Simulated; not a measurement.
# Na2Au: further runs on the relaxed cell, part 2 of 4

This session takes Na2Au and sets out to relax it again with other functionals.

DFT PBE, scalar-relativistic, plane waves, PAW. Earlier steps stand in the parts before. Steps at another level of theory say so in their titles or inputs.

### Step 3. Relaxing with PBE+D3(BJ)

input.yaml reads:

```yaml
crystal:
  lattice:
    - [-3.6813529044, 3.6813529044, 2.8524731861]
    - [3.6813529044, -3.6813529044, 2.8524731861]
    - [3.6813529044, 3.6813529044, -2.8524731861]
  atoms:
    - { symbol: Na, position: [0.6725953766, 0.1725953766, 0.8451907532] }
    - { symbol: Na, position: [0.1725953766, 0.3274046234, 0.5] }
    - { symbol: Na, position: [0.3274046234, 0.8274046234, 0.1548092468] }
    - { symbol: Na, position: [0.8274046234, 0.6725953766, 0.5] }
    - { symbol: Au, position: [0.25, 0.25, 0.0] }
    - { symbol: Au, position: [0.75, 0.75, 0.0] }
basis:
  ecutwfc: 420
kpoints:
  mp_grid: { grid: [8, 8, 8] }
hamiltonian:
  xc: pbe
  dispersion: d3bj
scf:
  occupations: { method: gaussian, width: 0.1 }
output:
  forces: true
  stress: true
  eigenvalues: true
relax:
  adjacent_minimum: "off"
  f_tol: 0.005
  max_steps: 50
  cell: { stress_tol: 0.05 }
```

Launch:

```bash
> dft run input.yaml --threads 2 --pin off --max-ram 5120MiB --backend cpu --events-out ev --progress --plain --runs-dir out
```

The program printed:

```text
Warning: RAYON_NUM_THREADS=2 ignored (pool sized by the plan → 2); use --threads N
Engine: dft, x86_64-unknown-linux-gnu
Pseudopotentials: kind: paw
Pseudopotential: Na, paw, valence charge 9, recommended cutoff 420 eV (normal), Na.paw
Pseudopotential: Au, paw, valence charge 19, recommended cutoff 420 eV (normal), Au.paw
Functional definition: PBE
  parameter kappa = 0.804
  parameter beta = 0.06672455060314922
  exchange = pbe_x(kappa = kappa, mu = beta*pi^2/3)
  correlation = pbe_c(beta = beta)
Crystal: 6 atoms, lattice volume = 154.631 Å³
Basis set: ecut = 420 eV, 3017 PW (Γ), exchange–correlation on 80×80×80 points (8 copies of the dense FFT grid, shifted against one another)
Bands: 45, of which v1, the nominal top of the filled ones, is band 37 counted from 1 (36 counted from 0)
Symmetry: 16 space group operations
Space group: I4/mcm (ITA 140), of the structure as read, at distance tolerance 5.4e-5 Å
k-points: 59 of 512
Non-local potential: Na, projectors of the file, l = 0: 3, l = 1: 2, l = 2: 1
Non-local potential: Au, projectors of the file, l = 0: 3, l = 1: 2, l = 2: 2, l = 3: 1
PAW form: soft (Blöchl's): semilocal exchange-correlation on the pseudo side does not see the compensation charge
PAW one-centre angular grid: Na, 110 points (default); XC on 64 Gauss nodes
PAW one-centre angular grid: Au, 590 points (default); XC on 64 Gauss nodes
Initial density: superposition of atomic densities (neutral atoms: chi_scale 0, normalization atom), corrected by the library's trained network
Initial wavefunctions: pseudopotential atomic-orbital guess
Functional: x = pbe(κ = 0.804, μ = 0.2195149727645171), c = pbe(β = 0.06672455060314922)
SCF iter   1: F=—  HF=-32247.646452 eV  |F-HF|=—  |Δ(HF+E_count)|=         —  Δρ=1.33e-3  dr2=7.69e-3  ethr=1.77e-3  ⟨swp⟩=7.6  Hψ=10043  notcnv=0  defer=11
preconditioner: auto → Kerker (q_TF=auto, 2.413 Å⁻¹)  [metal: Δε(μ)=0.032 eV  Ē_g=6.976 eV  σ=0.100 eV  W_gap=0.17  n_scr=34 (ndim 8)  ℏωp=15.2 eV  f_vac=0.000  D(μ)=1.81/eV (n_scr^D=12)]
SCF iter   2: F=—  HF=-32247.647038 eV  |F-HF|=—  |Δ(HF+E_count)|=   5.86e-4  Δρ=7.81e-4  dr2=3.06e-3  ethr=1.04e-5  ⟨swp⟩=1.7  Hψ=3573  notcnv=0  defer=13
SCF iter   3: F=—  HF=-32247.646622 eV  |F-HF|=—  |Δ(HF+E_count)|=   4.16e-4  Δρ=3.45e-4  dr2=8.90e-4  ethr=4.14e-6  ⟨swp⟩=1.8  Hψ=2591  notcnv=0  defer=13
SCF iter   4: F=—  HF=-32247.646417 eV  |F-HF|=—  |Δ(HF+E_count)|=   2.05e-4  Δρ=1.14e-4  dr2=2.70e-5  ethr=1.20e-6  ⟨swp⟩=2.0  Hψ=3247  notcnv=0  defer=13
SCF iter   5: F=—  HF=-32247.646417 eV  |F-HF|=—  |Δ(HF+E_count)|=   5.73e-7  Δρ=4.12e-5  dr2=5.46e-6  ethr=3.65e-8  ⟨swp⟩=2.5  Hψ=3575  notcnv=0  defer=13
SCF iter   6: F=—  HF=-32247.646417 eV  |F-HF|=—  |Δ(HF+E_count)|=   3.95e-7  Δρ=1.68e-5  dr2=6.21e-7  ethr=7.38e-9  ⟨swp⟩=2.2  Hψ=4102  notcnv=0  defer=13
SCF iter   7: F=-32247.646416 eV  HF=-32247.646416 eV  |F-HF|=1.45e-8  |Δ(HF+E_count)|=   3.29e-8  Δρ=5.69e-6  dr2=9.91e-8  ethr=1.35e-10  ⟨swp⟩=9.2  Hψ=11919  notcnv=0
SCF 1 converged in 7 iterations: F = -32247.646416 eV  dr2 = 9.91e-8
relax step   1: F+E_penalty+E_count = -32247.64641648 eV  Δ(F+E_penalty+E_count) = +0.000e0 eV  max|allowed force component| = 4.896e-3 eV/Å  Δτ_max = 0.0000 Å  P = -1.729 GPa  Ω = 154.631 Å³  (7 SCF iters, dr2 threshold 1.00e-7 eV, accepted)
Crystal: 6 atoms, lattice volume = 147.698 Å³
Basis set: ecut = 420 eV, 2921 PW (Γ), exchange–correlation on 80×80×80 points (8 copies of the dense FFT grid, shifted against one another)
Initial density: handed on by an earlier stage of this run
Initial wavefunctions: those handed on with the density
iter 1 solved again at ethr=1.63e-4 eV; its pass at ethr=3.10e-3 eV (dr2=1.21e-1 eV) is discarded
SCF iter   1: F=—  HF=-32247.733433 eV  |F-HF|=—  |Δ(HF+E_count)|=         —  Δρ=5.89e-3  dr2=1.21e-1  ethr=1.63e-4  ⟨swp⟩=1.3  Hψ=13475  notcnv=0
preconditioner: auto → Kerker (q_TF=auto, 2.431 Å⁻¹)  [metal: Δε(μ)=0.040 eV  Ē_g=6.945 eV  σ=0.100 eV  W_gap=0.22  n_scr=34 (ndim 8)  ℏωp=15.6 eV  f_vac=0.000  D(μ)=2.10/eV (n_scr^D=12)]
SCF iter   2: F=—  HF=-32247.709633 eV  |F-HF|=—  |Δ(HF+E_count)|=   2.38e-2  Δρ=2.65e-3  dr2=2.82e-2  ethr=1.63e-4  ⟨swp⟩=1.7  Hψ=2797  notcnv=0
SCF iter   3: F=—  HF=-32247.702674 eV  |F-HF|=—  |Δ(HF+E_count)|=   6.96e-3  Δρ=1.00e-3  dr2=4.51e-3  ethr=3.81e-5  ⟨swp⟩=1.9  Hψ=2958  notcnv=0
SCF iter   4: F=—  HF=-32247.701211 eV  |F-HF|=—  |Δ(HF+E_count)|=   1.46e-3  Δρ=2.82e-4  dr2=2.23e-4  ethr=6.09e-6  ⟨swp⟩=1.8  Hψ=3179  notcnv=0
SCF iter   5: F=—  HF=-32247.701154 eV  |F-HF|=—  |Δ(HF+E_count)|=   5.70e-5  Δρ=9.64e-5  dr2=1.38e-5  ethr=3.01e-7  ⟨swp⟩=2.4  Hψ=3940  notcnv=0
SCF iter   6: F=—  HF=-32247.701153 eV  |F-HF|=—  |Δ(HF+E_count)|=   1.60e-6  Δρ=3.59e-5  dr2=1.94e-6  ethr=1.87e-8  ⟨swp⟩=2.0  Hψ=4222  notcnv=0
SCF iter   7: F=-32247.701153 eV  HF=-32247.701153 eV  |F-HF|=8.09e-9  |Δ(HF+E_count)|=   2.92e-7  Δρ=1.22e-5  dr2=4.16e-7  ethr=8.11e-10  ⟨swp⟩=8.3  Hψ=10692  notcnv=0
SCF 2 converged in 7 iterations: F = -32247.701153 eV  dr2 = 4.16e-7
relax step   2: F+E_penalty+E_count = -32247.70115281 eV  Δ(F+E_penalty+E_count) = -5.474e-2 eV  max|allowed force component| = 1.198e-2 eV/Å  Δτ_max = 0.0216 Å  P = -0.672 GPa  Ω = 147.698 Å³  energy of the carried Pulay correction = +6.564e-4 eV  (7 SCF iters, dr2 threshold 6.00e-7 eV, accepted)
Crystal: 6 atoms, lattice volume = 142.839 Å³
Basis set: ecut = 420 eV, 2813 PW (Γ), exchange–correlation on 80×80×80 points (8 copies of the dense FFT grid, shifted against one another)
iter 1 solved again at ethr=9.21e-5 eV; its pass at ethr=3.10e-3 eV (dr2=6.81e-2 eV) is discarded
SCF iter   1: F=—  HF=-32247.733306 eV  |F-HF|=—  |Δ(HF+E_count)|=         —  Δρ=4.97e-3  dr2=6.87e-2  ethr=9.21e-5  ⟨swp⟩=1.1  Hψ=12589  notcnv=0
preconditioner: auto → Kerker (q_TF=auto, 2.445 Å⁻¹)  [metal: Δε(μ)=0.022 eV  Ē_g=7.121 eV  σ=0.100 eV  W_gap=0.12  n_scr=34 (ndim 8)  ℏωp=15.8 eV  f_vac=0.000  D(μ)=1.83/eV (n_scr^D=12)]
SCF iter   2: F=—  HF=-32247.719308 eV  |F-HF|=—  |Δ(HF+E_count)|=   1.40e-2  Δρ=2.51e-3  dr2=1.95e-2  ethr=9.21e-5  ⟨swp⟩=1.1  Hψ=2662  notcnv=0
SCF iter   3: F=—  HF=-32247.713941 eV  |F-HF|=—  |Δ(HF+E_count)|=   5.37e-3  Δρ=7.50e-4  dr2=2.58e-3  ethr=2.63e-5  ⟨swp⟩=2.0  Hψ=3005  notcnv=0
SCF iter   4: F=—  HF=-32247.713120 eV  |F-HF|=—  |Δ(HF+E_count)|=   8.21e-4  Δρ=2.47e-4  dr2=1.61e-4  ethr=3.49e-6  ⟨swp⟩=2.5  Hψ=3529  notcnv=0
SCF iter   5: F=—  HF=-32247.713071 eV  |F-HF|=—  |Δ(HF+E_count)|=   4.86e-5  Δρ=8.15e-5  dr2=1.05e-5  ethr=2.17e-7  ⟨swp⟩=2.6  Hψ=4012  notcnv=0
SCF iter   6: F=—  HF=-32247.713069 eV  |F-HF|=—  |Δ(HF+E_count)|=   2.05e-6  Δρ=3.06e-5  dr2=1.70e-6  ethr=1.43e-8  ⟨swp⟩=2.0  Hψ=4322  notcnv=0
SCF iter   7: F=-32247.713070 eV  HF=-32247.713070 eV  |F-HF|=7.16e-9  |Δ(HF+E_count)|=   3.71e-7  Δρ=1.11e-5  dr2=3.68e-7  ethr=8.11e-10  ⟨swp⟩=6.3  Hψ=10198  notcnv=0
SCF 3 converged in 7 iterations: F = -32247.713070 eV  dr2 = 3.68e-7
relax step   3: F+E_penalty+E_count = -32247.71306963 eV  Δ(F+E_penalty+E_count) = -1.192e-2 eV  max|allowed force component| = 3.450e-3 eV/Å  Δτ_max = 0.0305 Å  P = +0.102 GPa  Ω = 142.839 Å³  energy of the carried Pulay correction = +1.129e-3 eV  (7 SCF iters, dr2 threshold 6.00e-7 eV, accepted)
Crystal: 6 atoms, lattice volume = 143.352 Å³
Basis set: ecut = 420 eV, 2829 PW (Γ), exchange–correlation on 80×80×80 points (8 copies of the dense FFT grid, shifted against one another)
iter 1 solved again at ethr=1.37e-6 eV; its pass at ethr=3.10e-3 eV (dr2=1.01e-3 eV) is discarded
SCF iter   1: F=—  HF=-32247.713688 eV  |F-HF|=—  |Δ(HF+E_count)|=         —  Δρ=6.94e-4  dr2=1.19e-3  ethr=1.37e-6  ⟨swp⟩=2.2  Hψ=10972  notcnv=0
preconditioner: auto → Kerker (q_TF=auto, 2.444 Å⁻¹)  [metal: Δε(μ)=0.016 eV  Ē_g=7.252 eV  σ=0.100 eV  W_gap=0.09  n_scr=34 (ndim 8)  ℏωp=15.8 eV  f_vac=0.000  D(μ)=1.69/eV (n_scr^D=12)]
SCF iter   2: F=—  HF=-32247.713450 eV  |F-HF|=—  |Δ(HF+E_count)|=   2.38e-4  Δρ=3.63e-4  dr2=3.65e-4  ethr=1.37e-6  ⟨swp⟩=1.4  Hψ=2700  notcnv=0
SCF iter   3: F=—  HF=-32247.713337 eV  |F-HF|=—  |Δ(HF+E_count)|=   1.13e-4  Δρ=9.80e-5  dr2=5.57e-5  ethr=4.93e-7  ⟨swp⟩=1.8  Hψ=2758  notcnv=0
SCF iter   4: F=—  HF=-32247.713297 eV  |F-HF|=—  |Δ(HF+E_count)|=   4.00e-5  Δρ=4.45e-5  dr2=4.54e-6  ethr=7.53e-8  ⟨swp⟩=2.1  Hψ=3114  notcnv=0
SCF iter   5: F=—  HF=-32247.713295 eV  |F-HF|=—  |Δ(HF+E_count)|=   1.10e-6  Δρ=1.65e-5  dr2=4.34e-7  ethr=6.14e-9  ⟨swp⟩=2.0  Hψ=3404  notcnv=0
SCF iter   6: F=-32247.713295 eV  HF=-32247.713295 eV  |F-HF|=7.01e-9  |Δ(HF+E_count)|=   5.10e-8  Δρ=4.70e-6  dr2=3.75e-8  ethr=1.21e-10  ⟨swp⟩=5.7  Hψ=9719  notcnv=0
SCF 4 converged in 6 iterations: F = -32247.713295 eV  dr2 = 3.75e-8
relax step   4: F+E_penalty+E_count = -32247.71329543 eV  Δ(F+E_penalty+E_count) = -2.258e-4 eV  max|allowed force component| = 2.578e-4 eV/Å  Δτ_max = 0.0049 Å  P = +0.000 GPa  Ω = 143.352 Å³  energy of the carried Pulay correction = +1.077e-3 eV  (6 SCF iters, dr2 threshold 8.98e-8 eV, accepted)
Initial wavefunctions: pseudopotential atomic-orbital guess (no wavefunctions were taken with the density)
iter 1 solved again at ethr=1.10e-7 eV; its pass at ethr=3.10e-3 eV (dr2=8.13e-5 eV) is discarded
SCF iter   1: F=—  HF=-32247.712002 eV  |F-HF|=—  |Δ(HF+E_count)|=         —  Δρ=1.12e-4  dr2=3.05e-6  ethr=1.10e-7  ⟨swp⟩=3.1  Hψ=16164  notcnv=0
preconditioner: auto → Kerker (q_TF=auto, 2.444 Å⁻¹)  [metal: Δε(μ)=0.022 eV  Ē_g=7.235 eV  σ=0.100 eV  W_gap=0.13  n_scr=34 (ndim 8)  ℏωp=15.8 eV  f_vac=0.000  D(μ)=1.71/eV (n_scr^D=12)]
SCF iter   2: F=—  HF=-32247.711979 eV  |F-HF|=—  |Δ(HF+E_count)|=   2.31e-5  Δρ=5.61e-5  dr2=7.28e-7  ethr=4.11e-9  ⟨swp⟩=2.0  Hψ=4804  notcnv=0
SCF iter   3: F=—  HF=-32247.711980 eV  |F-HF|=—  |Δ(HF+E_count)|=   1.03e-6  Δρ=9.56e-6  dr2=2.29e-8  ethr=9.84e-10  ⟨swp⟩=2.0  Hψ=4832  notcnv=0
SCF iter   4: F=—  HF=-32247.711980 eV  |F-HF|=—  |Δ(HF+E_count)|=   4.45e-8  Δρ=1.13e-6  dr2=2.27e-9  ethr=3.09e-11  ⟨swp⟩=2.0  Hψ=4834  notcnv=0
SCF iter   5: F=—  HF=-32247.711980 eV  |F-HF|=—  |Δ(HF+E_count)|=  8.80e-10  Δρ=3.52e-7  dr2=4.70e-10  ethr=3.06e-12  ⟨swp⟩=2.0  Hψ=3433  notcnv=0
SCF iter   6: F=-32247.711980 eV  HF=-32247.711980 eV  |F-HF|=3.64e-11  |Δ(HF+E_count)|=  1.09e-11  Δρ=1.43e-7  dr2=5.42e-11  ethr=1.00e-12  ⟨swp⟩=3.8  Hψ=9830  notcnv=0
SCF 5 converged in 6 iterations: F = -32247.711980 eV  dr2 = 5.42e-11
relax step   5: F+E_penalty+E_count = -32247.71197974 eV  Δ(F+E_penalty+E_count) = +1.316e-3 eV  max|allowed force component| = 2.000e-4 eV/Å  Δτ_max = 0.0000 Å  P = +0.006 GPa  Ω = 143.352 Å³  stress off target by 2.05e-2 GPa  SCF on the basis re-selected at this cell (its energy is not comparable with the rows above)  (6 SCF iters)
basis re-selected at this cell: Δ(F+E_penalty+E_count) = +1.316e-3 eV, ΔP = +0.006 GPa vs the last step (what re-selecting the basis moved, of the pressure what is left beyond the Pulay correction that the steps carried, after the strain that the cell walked since its last selection, with what the two solves' SCF thresholds leave and, on support functions, any second-order correction that the steps lacked; it is no measure of the basis error at this ecutwfc). This SCF's stress stands 2.05e-2 GPa from its target on what of the cell is left free (relax.cell.stress_tol is 5.00e-2 GPa) and its largest allowed force component is 2.00e-4 eV/Å (relax.f_tol is 5.00e-3 eV/Å): within both
SCF converged after 6 iterations
Free energy (F): -32247.711980 eV
Harris-Foulkes:  -32247.711980 eV  (|F-HF|=3.64e-11)
Internal energy: -32247.703442 eV  (E = F + TS)
E sigma→0 (E₀):  -32247.707711 eV
Entropy (-TS):   -0.008538 eV (-1.423 meV/atom)
Fermi energy:    7.148508 eV
--- Per-component energies (eV) ---
  E_band       = -1679.406764
  E_kinetic    = 1696.199307
  E_local      = -11247.257251  (includes V_loc(G=0)·N_el)
  E_nonlocal   = 605.870336
  E_hartree    = 4450.279693
  E_xc         = -613.324917
  E_vxc        = -752.414994  (∫ρ·V_xc dr)
  E_paw        = -20465.082006  (= ΣΔE_a)
  E_vpaw       = -882.366072  (= ΣTr[D̂ρ^β])
  E_aug_tail   = 0.002679  (compensation charges beyond the density's cutoff)
  E_ewald      = -6672.640459
  E_disp       = -1.750825  (pairwise vdW)
  E_smearing   = -0.008538  (= −TS)
  E_closure    = -0.000000  (closes the sum)
  Σ components = -32247.711980   (vs F -32247.711980, Δ=0.00e0)
--- Forces (eV/Å), atoms counted from 1 ---
  atom   1  Na     0.00019999     0.00019999     0.00000000
  atom   2  Na    -0.00019999     0.00019999    -0.00000000
  atom   3  Na    -0.00019999    -0.00019999    -0.00000000
  atom   4  Na     0.00019999    -0.00019999     0.00000000
  atom   5  Au     0.00000000     0.00000000    -0.00000000
  atom   6  Au    -0.00000000     0.00000000     0.00000000
  max |Σ_I F_I| component: 2.17e-18 eV/Å
--- Stress (GPa, compression-positive) ---
       -0.001354      -0.000000      -0.000000
       -0.000000      -0.001354       0.000000
       -0.000000       0.000000       0.020500
  P = ⅓ Tr σ = 0.0059 GPa (0.059 kbar)
--- Band table (eV; the first three rows and the last of 59) ---
  k-point 0: bands = ["-98.3118", "-98.3056", "-49.8303", "-49.7388", "-49.7388", "-49.7249", "-49.7249", "-49.6722", "-45.3444", "-45.3417", "-45.3377", "-45.3377", "-17.3162", "-17.3107", "-17.3107", "-17.3102", "-17.2781", "-17.2781", "-17.2714", "-17.2504", "-17.2324", "-17.2324", "-17.2275", "-17.2217", "0.6520", "2.0894", "2.2065", "2.2065", "2.7603", "3.0077", "3.3059", "3.3674", "3.8640", "4.1868", "4.1868", "8.0079", "8.0727", "8.0727", "8.4897", "9.0775", "9.8564", "9.8564", "10.4383", "10.9745", "12.5156"]
  k-point 1: bands = ["-98.3118", "-98.3056", "-49.8303", "-49.7388", "-49.7388", "-49.7249", "-49.7249", "-49.6722", "-45.3443", "-45.3417", "-45.3379", "-45.3377", "-17.3149", "-17.3116", "-17.3108", "-17.3106", "-17.2783", "-17.2778", "-17.2701", "-17.2509", "-17.2335", "-17.2330", "-17.2271", "-17.2219", "0.6842", "2.1383", "2.2035", "2.2188", "2.7755", "2.9947", "3.3113", "3.3574", "3.8412", "4.1868", "4.1868", "6.9534", "8.1509", "8.4114", "8.8929", "8.9166", "9.5703", "10.2421", "10.6521", "11.4179", "12.2566"]
  k-point 2: bands = ["-98.3118", "-98.3056", "-49.8303", "-49.7389", "-49.7388", "-49.7249", "-49.7249", "-49.6722", "-45.3438", "-45.3417", "-45.3382", "-45.3377", "-17.3136", "-17.3135", "-17.3112", "-17.3089", "-17.2800", "-17.2772", "-17.2666", "-17.2523", "-17.2357", "-17.2341", "-17.2263", "-17.2224", "0.7595", "2.1963", "2.2489", "2.2791", "2.8293", "2.9638", "3.3243", "3.3306", "3.7919", "4.1867", "4.1868", "5.8884", "8.1694", "8.4302", "8.7265", "9.1689", "9.4082", "10.9207", "11.0695", "11.9209", "12.2317"]
  k-point 58: bands = ["-98.3118", "-98.3056", "-49.8303", "-49.7389", "-49.7389", "-49.7249", "-49.7249", "-49.6722", "-45.3417", "-45.3417", "-45.3391", "-45.3387", "-17.3290", "-17.3135", "-17.3000", "-17.2883", "-17.2883", "-17.2864", "-17.2582", "-17.2582", "-17.2514", "-17.2275", "-17.2275", "-17.2198", "0.9654", "2.2803", "2.2803", "2.7450", "3.0335", "3.2349", "3.2445", "3.3643", "3.5272", "4.1864", "4.1864", "5.8329", "5.8329", "7.1319", "7.2162", "7.9803", "12.0261", "12.0261", "12.5097", "12.6058", "14.3643"]
--- Relaxed structure (4 steps of the walk, 4 accepted, 1 SCFs on fresh bases) ---
  F+E_penalty+E_count = -32247.71197974 eV   max|allowed force component| = 2.000e-4 eV/Å   (the final SCF, on the basis selected at the relaxed cell)
  cell:  # Å, volume = 143.3516 Å³
    - [-3.5735812837611345, 3.5735812837611345, 2.8063069130494225]
    - [3.5735812837611345, -3.5735812837611345, 2.8063069130494225]
    - [3.5735812837611345, 3.5735812837611345, -2.8063069130494225]
  atoms:
    - { symbol: Na, position: [0.6680577603442017, 0.16805776034420175, 0.8361155206884034] }
    - { symbol: Na, position: [0.16805776034420175, 0.33194223965579833, 0.5000000000000001] }
    - { symbol: Na, position: [0.3319422396557984, 0.8319422396557985, 0.1638844793115966] }
    - { symbol: Na, position: [0.8319422396557985, 0.6680577603442018, 0.5000000000000001] }
    - { symbol: Au, position: [0.25000000000000006, 0.25000000000000006, 9.817062736090556e-21] }
    - { symbol: Au, position: [0.7500000000000003, 0.7500000000000003, 9.81706273609064e-21] }
```

It took 94 s on 2 threads of AMD EPYC (Zen 3), shared host; peak memory 0.63 GiB.

The steps of the relaxation:

| step | E - E(step 1) (eV/cell) | largest force component (eV/Å) | pressure (GPa) | volume (Å³) |
| --- | --- | --- | --- | --- |
| 1 | 0.0000 | 0.0049 | -1.73 | 154.63 |
| 2 | -0.0547 | 0.0120 | -0.67 | 147.70 |
| 3 | -0.0667 | 0.0034 | 0.10 | 142.84 |
| 4 | -0.0669 | 0.0003 | 0.00 | 143.35 |
| 5 | -0.0656 | 0.0002 | 0.01 | 143.35 |

Step 1 is the start. Step 5 repeats the geometry before it on a plane-wave basis chosen anew for that cell, so its energy need not be comparable with the rows above.

Lengths and angles in the start's conventional setting:

|  | before | after | change |
| --- | --- | --- | --- |
| a (Å) | 7.363 | 7.147 | -2.9 % |
| b (Å) | 7.363 | 7.147 | -2.9 % |
| c (Å) | 5.705 | 5.613 | -1.6 % |
| volume (Å³/atom) | 25.77 | 23.89 | -7.3 % |
| shortest distance (Å) | 2.852 | 2.806 | -1.6 % |
| space group (0.01 Å) | I4/mcm | I4/mcm | same |

The run keeps the 16 symmetry operations of the start, so it could not have lowered the symmetry.

(Part 2 of 4 ends here.)
